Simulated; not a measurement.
# NaHF2: one atom moved over a plane

Aim: for NaHF2, map the energy of atom 1 (Na) over a plane.

Program: an electronic-structure code. Level of theory: DFT PBEsol, scalar-relativistic, plane waves, PAW. These are calculated values, not measurements.

### Step 1. The structure to begin with

Symmetry: R-3m, No. 166, trigonal system. Conventional cell: a = 3.457 Å, b = 3.457 Å, c = 13.917 Å, α = 90.00°, β = 90.00°, γ = 120.00°. Na (site symmetry -3m) has 6 F at 2.26 Å in its first shell of neighbours. H (site symmetry -3m) is surrounded by 2 F at 1.25 Å. F (site symmetry 3m) is surrounded by 1 H at 1.25 Å.

Structure file:

```cif
data_structure
_symmetry_space_group_name_H-M 'P 1'
_symmetry_Int_Tables_number 1
_cell_length_a 5.0500
_cell_length_b 5.0500
_cell_length_c 5.0500
_cell_angle_alpha 40.030
_cell_angle_beta 40.030
_cell_angle_gamma 40.030
_cell_volume 48.01
loop_
_atom_site_label
_atom_site_type_symbol
_atom_site_fract_x
_atom_site_fract_y
_atom_site_fract_z
_atom_site_occupancy
Na1 Na 0.00000 0.00000 0.00000 1
H1 H 0.50000 0.50000 0.50000 1
F1 F 0.41000 0.41000 0.41000 1
F2 F 0.59000 0.59000 0.59000 1
```

The cell is taken as given, not relaxed at this level.

### Step 2. Zero of energy

The reference gives a free energy of -3095.6263 eV, pressure -4.04 GPa, largest force 2.314 eV/Å and gap on the mesh 6.63 eV. It was computed beforehand with the settings of the runs below.

### Step 3. Next: one atom moved over a plane

Atom 1 (Na) is moved by p along (1.000, 0.000, 0.000) and q along (0.000, 1.000, 0.000) (Å), all else fixed; its images in the other cells move with it. Points alike by symmetry are run once.

### Step 4. Point p = -0.600, q = -0.600

Input file input.yaml:

```yaml
crystal:
  lattice:
    - [1.7284452171, 0.9979183114, 4.6388706988]
    - [-1.7284452171, 0.9979183114, 4.6388706988]
    - [0.0, -1.9958366228, 4.6388706988]
  atoms:
    - { symbol: Na, position: [-0.273774995, 0.0733577888, 0.2004172062] }
    - { symbol: H, position: [0.5, 0.5, 0.5] }
    - { symbol: F, position: [0.41, 0.41, 0.41] }
    - { symbol: F, position: [0.59, 0.59, 0.59] }
basis:
  ecutwfc: 420
kpoints:
  mp_grid: { grid: [12, 12, 12] }
hamiltonian:
  xc: pbesol
scf:
  occupations: { method: gaussian, width: 0.05 }
output:
  forces: true
  stress: true
  eigenvalues: true
```

Command:

```console
$ dft run input.yaml --threads 1 --pin off --max-ram 2560MiB --backend cpu --events-out ev --progress --plain --runs-dir out
```

The program printed:

```text
Warning: RAYON_NUM_THREADS=1 ignored (pool sized by the plan → 1); use --threads N
basis.fft_grid_basis auto: the FFT boxes are laid along the combinations [[1, 0, -1], [0, 1, -1], [0, 0, 1]] of the cell's own vectors, 3.457, 3.457 and 5.050 Å long. The dense box has 24×24×36 points. Along the cell's own vectors, as sized, it would have 36×36×36, 2.25 times as many. basis.fft_grid_basis: typed keeps the cell's own vectors: state it where this run's energies or levels are differenced outside the engine with another run's, or held beside a run that keeps those vectors.
Engine: dft, aarch64-unknown-linux-gnu
Pseudopotentials: kind: paw
Pseudopotential: Na, paw, valence charge 9, recommended cutoff 420 eV (normal), Na.paw
Pseudopotential: H, paw, valence charge 1, recommended cutoff 420 eV (normal), H.paw
Pseudopotential: F, paw, valence charge 7, recommended cutoff 420 eV (normal), F.paw
Functional definition: PBEsol
  exchange = pbesol_x
  correlation = pbesol_c
Crystal: 4 atoms, lattice volume = 48.008 Å³
Basis set: ecut = 420 eV, 945 PW (Γ), FFT grids on a1−a3, a2−a3, a3, exchange–correlation on 48×48×72 points (8 copies of the dense FFT grid, shifted against one another)
Bands: 16, of which v1, the nominal top of the filled ones, is band 12 counted from 1 (11 counted from 0)
Symmetry: 1 space group operations
Space group: P1 (ITA 1), of the structure as read, at distance tolerance 3.6e-5 Å
k-points: 868 of 1728 (time reversal used)
Non-local potential: Na, projectors of the file, l = 0: 3, l = 1: 2, l = 2: 1
Non-local potential: H, projectors of the file, l = 0: 2, l = 1: 1
Non-local potential: F, projectors of the file, l = 0: 2, l = 1: 2, l = 2: 1
PAW form: soft (Blöchl's): semilocal exchange-correlation on the pseudo side does not see the compensation charge
PAW frozen core: Na, regenerated for the run's functional, and the local potential with it (the file was generated under x = pbe(κ = 0.804, μ = 0.2195149727645171), c = pbe(β = 0.06672455060314922))
PAW frozen core: F, regenerated for the run's functional, and the local potential with it (the file was generated under x = pbe(κ = 0.804, μ = 0.2195149727645171), c = pbe(β = 0.06672455060314922))
PAW one-centre angular grid: Na, 110 points (default); XC on 64 Gauss nodes
PAW one-centre angular grid: H, 110 points (default); XC on 64 Gauss nodes
PAW one-centre angular grid: F, 110 points (default); XC on 64 Gauss nodes
Initial density: superposition of atomic densities (neutral atoms: chi_scale 0, normalization atom), corrected by the library's trained network
Initial wavefunctions: pseudopotential atomic-orbital guess
Functional: x = pbesol(κ = 0.804, μ = 0.12345679012345678), c = pbesol(β = 0.046)
SCF iter   1: F=—  HF=-3093.432286 eV  |F-HF|=—  |Δ(HF+E_count)|=         —  Δρ=8.96e-3  dr2=2.70e-2  ethr=1.77e-3  ⟨swp⟩=5.6  Hψ=70106  notcnv=0
preconditioner: auto → none  [insulator: Δε(μ)=6.467 eV  Ē_g=21.495 eV  σ=0.050 eV  W_gap=1.00  n_scr=14 (ndim 8)  ℏωp=25.1 eV  f_vac=0.290  D(μ)=0.00/eV (n_scr^D=0)  ε∞_Penn≈2.4]
SCF iter   2: F=—  HF=-3093.425652 eV  |F-HF|=—  |Δ(HF+E_count)|=   6.63e-3  Δρ=2.50e-3  dr2=2.45e-3  ethr=1.13e-4  ⟨swp⟩=2.0  Hψ=29512  notcnv=0
SCF iter   3: F=—  HF=-3093.425884 eV  |F-HF|=—  |Δ(HF+E_count)|=   2.32e-4  Δρ=1.21e-3  dr2=3.58e-4  ethr=1.02e-5  ⟨swp⟩=2.0  Hψ=26027  notcnv=0
SCF iter   4: F=—  HF=-3093.426114 eV  |F-HF|=—  |Δ(HF+E_count)|=   2.31e-4  Δρ=4.19e-4  dr2=4.73e-5  ethr=1.49e-6  ⟨swp⟩=2.1  Hψ=18705  notcnv=0
SCF iter   5: F=—  HF=-3093.426208 eV  |F-HF|=—  |Δ(HF+E_count)|=   9.35e-5  Δρ=1.71e-4  dr2=9.80e-6  ethr=1.97e-7  ⟨swp⟩=2.0  Hψ=19096  notcnv=0
SCF iter   6: F=—  HF=-3093.426210 eV  |F-HF|=—  |Δ(HF+E_count)|=   2.19e-6  Δρ=2.59e-5  dr2=1.23e-7  ethr=4.08e-8  ⟨swp⟩=2.0  Hψ=19088  notcnv=0
SCF iter   7: F=-3093.426211 eV  HF=-3093.426210 eV  |F-HF|=1.76e-8  |Δ(HF+E_count)|=   4.75e-7  Δρ=5.11e-6  dr2=5.17e-9  ethr=4.17e-10  ⟨swp⟩=5.2  Hψ=57469  notcnv=0
SCF 1 converged in 7 iterations: F = -3093.426211 eV  dr2 = 5.17e-9
SCF converged after 7 iterations
Free energy (F): -3093.426211 eV
Harris-Foulkes:  -3093.426210 eV  (|F-HF|=1.76e-8)
Internal energy: -3093.426211 eV  (E = F + TS)
E sigma→0 (E₀):  -3093.426211 eV
Fermi energy:    1.504516 eV
--- Per-component energies (eV) ---
  E_band       = -333.768387
  E_kinetic    = 549.786974
  E_local      = -2866.613281  (includes V_loc(G=0)·N_el)
  E_nonlocal   = 267.309662
  E_hartree    = 1075.567030
  E_xc         = -205.208923
  E_vxc        = -264.923803  (∫ρ·V_xc dr)
  E_paw        = -641.444232  (= ΣΔE_a)
  E_vpaw       = -170.465876  (= ΣTr[D̂ρ^β])
  E_aug_tail   = 0.003252  (compensation charges beyond the density's cutoff)
  E_ewald      = -1272.966272
  E_core_change = 0.139579  (= ΣΔE_core)
  E_smearing   = -0.000000  (= −TS)
  E_closure    = 0.000000  (closes the sum)
  Σ components = -3093.426211   (vs F -3093.426211, Δ=0.00e0)
--- Forces (eV/Å), atoms counted from 1 ---
  atom   1  Na     6.10946097     4.26866903    -4.86110565
  atom   2  H     -0.16703754    -0.12150095    -0.04770661
  atom   3  F     -6.62736760    -2.36456465     8.52371513
  atom   4  F      0.68490007    -1.78262578    -3.61487289
  max |Σ_I F_I| component: 4.41e-5 eV/Å
--- Stress (GPa, compression-positive) ---
       26.102672       4.720276     -27.252875
        4.720296      12.122436      -2.152107
      -27.252852      -2.152084      11.501200
  P = ⅓ Tr σ = 16.5754 GPa (165.754 kbar)
--- Band table (eV; the first three rows and the last of 868) ---
  k-point 0: bands = ["-47.4479", "-22.4519", "-21.6662", "-19.4792", "-19.3778", "-18.4885", "-6.1650", "-2.3397", "-2.2847", "-2.1327", "-2.0881", "-1.9009", "4.7888", "11.3008", "11.7794", "13.8037"]
  k-point 1: bands = ["-47.4475", "-22.4505", "-21.6728", "-19.4856", "-19.3597", "-18.4919", "-6.1414", "-2.4193", "-2.3121", "-2.1609", "-2.0751", "-1.9083", "4.9676", "11.3511", "11.8649", "13.7068"]
  k-point 2: bands = ["-47.4464", "-22.4469", "-21.6904", "-19.4962", "-19.3173", "-18.5014", "-6.0763", "-2.6417", "-2.3600", "-2.1932", "-2.0896", "-1.9332", "5.4648", "11.4766", "12.0698", "13.4651"]
  k-point 867: bands = ["-47.4479", "-22.5990", "-21.4354", "-19.4813", "-19.3168", "-18.6723", "-5.6358", "-3.0932", "-2.3833", "-2.2053", "-2.0269", "-1.8140", "6.6479", "7.7794", "11.7365", "16.9193"]
```

It took 51 s on 1 thread of Arm Neoverse V1, shared host; peak memory 0.87 GiB.

### Step 5. Point p = -0.600, q = 0.000

Edit input.yaml of step 4 so:

```diff
@@ -6,3 +6,3 @@
   atoms:
-    - { symbol: Na, position: [-0.273774995, 0.0733577888, 0.2004172062] }
+    - { symbol: Na, position: [-0.1735663919, 0.1735663919, 0.0] }
     - { symbol: H, position: [0.5, 0.5, 0.5] }
```

Command:

```console
$ dft run input.yaml --threads 1 --pin off --max-ram 2560MiB --backend cpu --events-out ev --progress --plain --runs-dir out
```

The program printed:

```text
Warning: RAYON_NUM_THREADS=1 ignored (pool sized by the plan → 1); use --threads N
basis.fft_grid_basis auto: the FFT boxes are laid along the combinations [[1, 0, -1], [0, 1, -1], [0, 0, 1]] of the cell's own vectors, 3.457, 3.457 and 5.050 Å long. The dense box has 24×24×36 points. Along the cell's own vectors, as sized, it would have 36×36×36, 2.25 times as many. basis.fft_grid_basis: typed keeps the cell's own vectors: state it where this run's energies or levels are differenced outside the engine with another run's, or held beside a run that keeps those vectors.
[... 8 set-up lines as earlier in the session ...]
Crystal: 4 atoms, lattice volume = 48.008 Å³
Basis set: ecut = 420 eV, 945 PW (Γ), FFT grids on a1−a3, a2−a3, a3, exchange–correlation on 48×48×72 points (8 copies of the dense FFT grid, shifted against one another)
Bands: 16, of which v1, the nominal top of the filled ones, is band 12 counted from 1 (11 counted from 0)
Symmetry: 2 space group operations
Space group: C2 (ITA 5), of the structure as read, at distance tolerance 3.6e-5 Å
k-points: 476 of 1728 (time reversal used)
[... 12 set-up lines as earlier in the session ...]
SCF iter   1: F=—  HF=-3094.787705 eV  |F-HF|=—  |Δ(HF+E_count)|=         —  Δρ=9.51e-3  dr2=2.33e-2  ethr=1.77e-3  ⟨swp⟩=5.5  Hψ=36851  notcnv=0
preconditioner: auto → none  [insulator: Δε(μ)=6.542 eV  Ē_g=21.562 eV  σ=0.050 eV  W_gap=1.00  n_scr=14 (ndim 8)  ℏωp=25.1 eV  f_vac=0.272  D(μ)=0.00/eV (n_scr^D=0)  ε∞_Penn≈2.4]
SCF iter   2: F=—  HF=-3094.781951 eV  |F-HF|=—  |Δ(HF+E_count)|=   5.75e-3  Δρ=3.34e-3  dr2=3.30e-3  ethr=9.71e-5  ⟨swp⟩=2.1  Hψ=18330  notcnv=0
SCF iter   3: F=—  HF=-3094.781072 eV  |F-HF|=—  |Δ(HF+E_count)|=   8.79e-4  Δρ=6.70e-4  dr2=8.89e-5  ethr=1.37e-5  ⟨swp⟩=2.0  Hψ=11390  notcnv=0
SCF iter   4: F=—  HF=-3094.781177 eV  |F-HF|=—  |Δ(HF+E_count)|=   1.05e-4  Δρ=1.86e-4  dr2=5.88e-6  ethr=3.71e-7  ⟨swp⟩=2.3  Hψ=12851  notcnv=0
iter 5 did not close the SCF: its close was put off for the readings that it lacked (scf_convergence_deferred on its scf_iter line)
SCF iter   5: F=-3094.781198 eV  HF=-3094.781198 eV  |F-HF|=2.40e-7  |Δ(HF+E_count)|=   2.10e-5  Δρ=1.84e-5  dr2=6.14e-8  ethr=2.45e-8  ⟨swp⟩=2.0  Hψ=11501  notcnv=0
SCF iter   6: F=-3094.781198 eV  HF=-3094.781198 eV  |F-HF|=1.40e-9  |Δ(HF+E_count)|=   2.67e-7  Δρ=2.07e-6  dr2=8.34e-10  ethr=2.56e-10  ⟨swp⟩=2.0  Hψ=27597  notcnv=0
SCF 1 converged in 6 iterations: F = -3094.781198 eV  dr2 = 8.34e-10
SCF converged after 6 iterations
Free energy (F): -3094.781198 eV
Harris-Foulkes:  -3094.781198 eV  (|F-HF|=1.40e-9)
Internal energy: -3094.781198 eV  (E = F + TS)
E sigma→0 (E₀):  -3094.781198 eV
Fermi energy:    1.476655 eV
--- Per-component energies (eV) ---
  E_band       = -334.603310
  E_kinetic    = 547.117312
  E_local      = -2790.626475  (includes V_loc(G=0)·N_el)
  E_nonlocal   = 265.812193
  E_hartree    = 1038.980165
  E_xc         = -204.735208
  E_vxc        = -264.273899  (∫ρ·V_xc dr)
  E_paw        = -641.162565  (= ΣΔE_a)
  E_vpaw       = -170.595586  (= ΣTr[D̂ρ^β])
  E_aug_tail   = 0.003349  (compensation charges beyond the density's cutoff)
  E_ewald      = -1310.309548
  E_core_change = 0.139579  (= ΣΔE_core)
  E_smearing   = -0.000000  (= −TS)
  E_closure    = 0.000000  (closes the sum)
  Σ components = -3094.781198   (vs F -3094.781198, Δ=0.00e0)
--- Forces (eV/Å), atoms counted from 1 ---
  atom   1  Na     3.43876599     0.00000000    -0.00000000
  atom   2  H     -0.10117569     0.00000000     0.00000000
  atom   3  F     -1.66878650    -1.37374426     3.69016749
  atom   4  F     -1.66878650     1.37374426    -3.69016749
  max |Σ_I F_I| component: 1.73e-5 eV/Å
--- Stress (GPa, compression-positive) ---
       11.412397       0.000000      -0.000000
        0.000000       9.244161     -10.263354
       -0.000000     -10.263352      -5.705921
  P = ⅓ Tr σ = 4.9835 GPa (49.835 kbar)
--- Band table (eV; the first three rows and the last of 476) ---
  k-point 0: bands = ["-47.5592", "-21.9086", "-21.4914", "-19.6279", "-19.5271", "-19.1108", "-6.2118", "-2.2433", "-2.2179", "-2.2033", "-2.0857", "-2.0167", "4.8047", "11.3183", "12.0429", "13.7544"]
  k-point 1: bands = ["-47.5588", "-21.9279", "-21.4738", "-19.6369", "-19.5072", "-19.1170", "-6.1875", "-2.3310", "-2.2442", "-2.2064", "-2.1046", "-2.0111", "4.9829", "11.3989", "12.0996", "13.6541"]
  k-point 2: bands = ["-47.5577", "-21.9747", "-21.4314", "-19.6528", "-19.4613", "-19.1343", "-6.1203", "-2.5563", "-2.3036", "-2.2181", "-2.1373", "-2.0257", "5.4768", "11.5998", "12.2238", "13.4029"]
  k-point 475: bands = ["-47.5592", "-21.9938", "-21.3556", "-19.6290", "-19.4455", "-19.2758", "-5.6512", "-3.1037", "-2.4122", "-2.3248", "-1.8996", "-1.8677", "6.6156", "8.0226", "11.7778", "17.0606"]
```

It took 26 s on 1 thread of Arm Neoverse V1, shared host; peak memory 0.6 GiB.

### Step 6. Point p = 0.000, q = -0.600

Edit input.yaml of step 5 so:

```diff
@@ -6,3 +6,3 @@
   atoms:
-    - { symbol: Na, position: [-0.1735663919, 0.1735663919, 0.0] }
+    - { symbol: Na, position: [-0.1002086031, -0.1002086031, 0.2004172062] }
     - { symbol: H, position: [0.5, 0.5, 0.5] }
```

Command:

```console
$ dft run input.yaml --threads 1 --pin off --max-ram 2560MiB --backend cpu --events-out ev --progress --plain --runs-dir out
```

The program printed:

```text
Warning: RAYON_NUM_THREADS=1 ignored (pool sized by the plan → 1); use --threads N
basis.fft_grid_basis auto: the FFT boxes are laid along the combinations [[1, 0, -1], [0, 1, -1], [0, 0, 1]] of the cell's own vectors, 3.457, 3.457 and 5.050 Å long. The dense box has 24×24×36 points. Along the cell's own vectors, as sized, it would have 36×36×36, 2.25 times as many. basis.fft_grid_basis: typed keeps the cell's own vectors: state it where this run's energies or levels are differenced outside the engine with another run's, or held beside a run that keeps those vectors.
[... 8 set-up lines as earlier in the session ...]
Crystal: 4 atoms, lattice volume = 48.008 Å³
Basis set: ecut = 420 eV, 945 PW (Γ), FFT grids on a1−a3, a2−a3, a3, exchange–correlation on 48×48×72 points (8 copies of the dense FFT grid, shifted against one another)
Bands: 16, of which v1, the nominal top of the filled ones, is band 12 counted from 1 (11 counted from 0)
[... 1 set-up line as earlier in the session ...]
Space group: Cm (ITA 8), of the structure as read, at distance tolerance 3.6e-5 Å
k-points: 476 of 1728 (time reversal used)
[... 12 set-up lines as earlier in the session ...]
SCF iter   1: F=—  HF=-3094.741504 eV  |F-HF|=—  |Δ(HF+E_count)|=         —  Δρ=9.54e-3  dr2=2.35e-2  ethr=1.77e-3  ⟨swp⟩=5.5  Hψ=36995  notcnv=0
preconditioner: auto → none  [insulator: Δε(μ)=6.513 eV  Ē_g=21.562 eV  σ=0.050 eV  W_gap=1.00  n_scr=14 (ndim 8)  ℏωp=25.1 eV  f_vac=0.272  D(μ)=0.00/eV (n_scr^D=0)  ε∞_Penn≈2.4]
SCF iter   2: F=—  HF=-3094.735817 eV  |F-HF|=—  |Δ(HF+E_count)|=   5.69e-3  Δρ=3.33e-3  dr2=3.31e-3  ethr=9.81e-5  ⟨swp⟩=2.1  Hψ=18182  notcnv=0
SCF iter   3: F=—  HF=-3094.734987 eV  |F-HF|=—  |Δ(HF+E_count)|=   8.30e-4  Δρ=6.95e-4  dr2=1.06e-4  ethr=1.38e-5  ⟨swp⟩=2.1  Hψ=11911  notcnv=0
SCF iter   4: F=—  HF=-3094.735124 eV  |F-HF|=—  |Δ(HF+E_count)|=   1.37e-4  Δρ=2.11e-4  dr2=8.77e-6  ethr=4.40e-7  ⟨swp⟩=2.8  Hψ=13654  notcnv=0
SCF iter   5: F=—  HF=-3094.735147 eV  |F-HF|=—  |Δ(HF+E_count)|=   2.31e-5  Δρ=1.34e-4  dr2=5.54e-6  ethr=3.65e-8  ⟨swp⟩=2.0  Hψ=12852  notcnv=0
SCF iter   6: F=-3094.735147 eV  HF=-3094.735147 eV  |F-HF|=1.42e-7  |Δ(HF+E_count)|=   6.03e-7  Δρ=1.86e-5  dr2=5.35e-8  ethr=4.17e-10  ⟨swp⟩=3.4  Hψ=31338  notcnv=0
SCF 1 converged in 6 iterations: F = -3094.735147 eV  dr2 = 5.35e-8
SCF converged after 6 iterations
Free energy (F): -3094.735147 eV
Harris-Foulkes:  -3094.735147 eV  (|F-HF|=1.42e-7)
Internal energy: -3094.735147 eV  (E = F + TS)
E sigma→0 (E₀):  -3094.735147 eV
Fermi energy:    1.488755 eV
--- Per-component energies (eV) ---
  E_band       = -334.621048
  E_kinetic    = 547.153580
  E_local      = -2791.247582  (includes V_loc(G=0)·N_el)
  E_nonlocal   = 265.850844
  E_hartree    = 1039.240622
  E_xc         = -204.737550
  E_vxc        = -264.276874  (∫ρ·V_xc dr)
  E_paw        = -641.164698  (= ΣΔE_a)
  E_vpaw       = -170.587760  (= ΣTr[D̂ρ^β])
  E_aug_tail   = 0.003463  (compensation charges beyond the density's cutoff)
  E_ewald      = -1309.973403
  E_core_change = 0.139579  (= ΣΔE_core)
  E_smearing   = -0.000000  (= −TS)
  E_closure    = -0.000000  (closes the sum)
  Σ components = -3094.735147   (vs F -3094.735147, Δ=0.00e0)
--- Forces (eV/Å), atoms counted from 1 ---
  atom   1  Na     0.00000000     3.90172628     1.93724764
  atom   2  H      0.00000000    -0.11242305     0.01510637
  atom   3  F      0.00000000    -0.32463294     2.80449751
  atom   4  F     -0.00000000    -3.46465440    -4.75679380
  max |Σ_I F_I| component: 5.77e-5 eV/Å
--- Stress (GPa, compression-positive) ---
        5.580169       0.000000      -0.000000
        0.000000      15.256247      11.716356
       -0.000000      11.716356      -5.044163
  P = ⅓ Tr σ = 5.2641 GPa (52.641 kbar)
--- Band table (eV; the first three rows and the last of 476) ---
  k-point 0: bands = ["-47.5643", "-22.0036", "-21.4069", "-19.6288", "-19.5723", "-19.0684", "-6.2052", "-2.2657", "-2.2303", "-2.1551", "-2.1092", "-2.0039", "4.8053", "11.3152", "12.0499", "13.7560"]
  k-point 1: bands = ["-47.5639", "-22.0060", "-21.4017", "-19.6302", "-19.5691", "-19.0709", "-6.1796", "-2.3159", "-2.2749", "-2.2057", "-2.1165", "-1.9876", "4.9866", "11.3728", "12.1133", "13.6652"]
  k-point 2: bands = ["-47.5629", "-22.0123", "-21.3877", "-19.6341", "-19.5607", "-19.0776", "-6.1087", "-2.5535", "-2.2999", "-2.2808", "-2.1365", "-1.9895", "5.4885", "11.5238", "12.2373", "13.4582"]
  k-point 475: bands = ["-47.5642", "-22.0533", "-21.3122", "-19.6289", "-19.5335", "-19.1847", "-5.6488", "-3.0999", "-2.4229", "-2.3111", "-1.9399", "-1.8278", "6.6158", "8.0239", "11.7790", "17.1232"]
```

Wall time 26 s (1 thread of Arm Neoverse V1, shared host); peak memory 0.61 GiB.

### Step 7. p = -0.600, q = -0.300

Edit input.yaml of step 6 so:

```diff
@@ -6,3 +6,3 @@
   atoms:
-    - { symbol: Na, position: [-0.1002086031, -0.1002086031, 0.2004172062] }
+    - { symbol: Na, position: [-0.2236706935, 0.1234620904, 0.1002086031] }
     - { symbol: H, position: [0.5, 0.5, 0.5] }
```

Command:

```console
$ dft run input.yaml --threads 1 --pin off --max-ram 2560MiB --backend cpu --events-out ev --progress --plain --runs-dir out
```

The program printed:

```text
[... 35 lines left out ...]
SCF 1 converged in 6 iterations: F = -3094.426050 eV  dr2 = 6.98e-8
SCF converged after 6 iterations
Free energy (F): -3094.426050 eV
Harris-Foulkes:  -3094.426050 eV  (|F-HF|=1.65e-7)
Internal energy: -3094.426050 eV  (E = F + TS)
E sigma→0 (E₀):  -3094.426050 eV
Fermi energy:    1.488702 eV
--- Per-component energies (eV) ---
  E_band       = -334.400944
  E_kinetic    = 547.824823
  E_local      = -2811.030494  (includes V_loc(G=0)·N_el)
  E_nonlocal   = 266.203894
  E_hartree    = 1048.801509
  E_xc         = -204.861397
  E_vxc        = -264.447192  (∫ρ·V_xc dr)
  E_paw        = -641.235778  (= ΣΔE_a)
  E_vpaw       = -170.560155  (= ΣTr[D̂ρ^β])
  E_aug_tail   = 0.003342  (compensation charges beyond the density's cutoff)
  E_ewald      = -1300.271530
  E_core_change = 0.139579  (= ΣΔE_core)
  E_smearing   = -0.000000  (= −TS)
  E_closure    = 0.000000  (closes the sum)
  Σ components = -3094.426050   (vs F -3094.426050, Δ=0.00e0)
--- Forces (eV/Å), atoms counted from 1 ---
  atom   1  Na     4.33547331     2.32671197    -2.84095393
  atom   2  H     -0.12307733    -0.06540056    -0.02381010
  atom   3  F     -3.81517818    -2.35218916     5.74501486
  atom   4  F     -0.39719687     0.09089249    -2.88030279
  max |Σ_I F_I| component: 5.20e-5 eV/Å
--- Stress (GPa, compression-positive) ---
       15.607812       5.620878     -12.744477
        5.620873       9.731444      -9.112837
      -12.744477      -9.112844      -1.212533
  P = ⅓ Tr σ = 8.0422 GPa (80.422 kbar)
--- Band table (eV; the first three rows and the last of 868) ---
  k-point 0: bands = ["-47.5283", "-22.1257", "-21.4635", "-19.5869", "-19.5272", "-18.9097", "-6.1963", "-2.2901", "-2.2414", "-2.1430", "-2.1131", "-1.9894", "4.8015", "11.3092", "11.9783", "13.7655"]
  k-point 1: bands = ["-47.5279", "-22.1324", "-21.4609", "-19.5995", "-19.5024", "-18.9148", "-6.1723", "-2.3644", "-2.2687", "-2.1781", "-2.1026", "-1.9934", "4.9798", "11.3848", "12.0395", "13.6662"]
  k-point 2: bands = ["-47.5267", "-22.1505", "-21.4536", "-19.6160", "-19.4525", "-18.9289", "-6.1059", "-2.5839", "-2.3226", "-2.2089", "-2.1169", "-2.0179", "5.4744", "11.5711", "12.1802", "13.4167"]
  k-point 867: bands = ["-47.5283", "-22.1986", "-21.3394", "-19.5871", "-19.4878", "-19.0331", "-5.6555", "-3.0969", "-2.4186", "-2.2767", "-1.9745", "-1.8241", "6.6237", "7.9622", "11.7606", "17.0416"]
```

It took 48 s on 1 thread of Arm Neoverse V1, shared host; peak memory 0.87 GiB.

(Continued in part 2 of 2.)
